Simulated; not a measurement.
## InAg under changes of volume

One of the cells (20.797 Å³/atom); the others are scaled copies at fixed shape and fractional positions:

```
CELL_PARAMETERS angstrom
3.46479 0.00000 0.00000
0.00000 3.46479 0.00000
0.00000 0.00000 3.46479
ATOMIC_POSITIONS crystal
In 0.50000 0.50000 0.50000
Ag 0.00000 0.00000 0.00000
```

The cell comes from a database or a generator and needn't be the stable form of this composition.

* Program: an electronic-structure code
* Functional: LDA
* Potentials or basis: all-electron LAPW, scalar-relativistic
* Basis error allowed: 0.001 eV/atom
* k mesh: 8 × 8 × 8
* Occupations: fermi-dirac, width 0.05 eV
* Spin: no spin polarisation

| volume (Å³/atom) | energy over the lowest point (meV/atom) | pressure (GPa) |
| --- | --- | --- |
| 19.549 | 0.00 | -1.4 |
| 19.965 | 5.74 | -2.9 |
| 20.381 | 15.20 | -4.2 |
| 20.797 | ? | ? |
| 21.213 | 43.02 | -6.3 |
| 21.629 | 60.50 | -7.1 |
| 22.045 | 79.98 | -7.8 |

Q: What does the run at 20.797 Å³/atom give?

A: Energy over the lowest point 27.80 meV/atom; pressure -5.3 GPa.

Worked out: A Birch-Murnaghan fit of order 3 (a polynomial in V^(-2/3)) to the other rows has its minimum at 19.21 Å³/atom, just outside them, with B0 = V·E''(V) = 86 GPa and B' = 6.0. It gives 27.76 meV/atom at 20.797 Å³/atom, against the run's 27.80, and -dE/dV = -5.4 GPa, against -5.3.

Energies are extrapolated to zero smearing.

Time and hardware: 7 timed runs behind this (LDA single point; inputs of 2 atoms) took 8.5 to 8.8 s of wall time each (median 8.7 s), on one thread of Arm Neoverse V2. Launch command: `dft run input.yaml --threads 1 --pin off --max-ram 3072MiB --backend cpu --events-out ev --progress --plain --runs-dir out`. The hosts were shared, and the program was a development build.
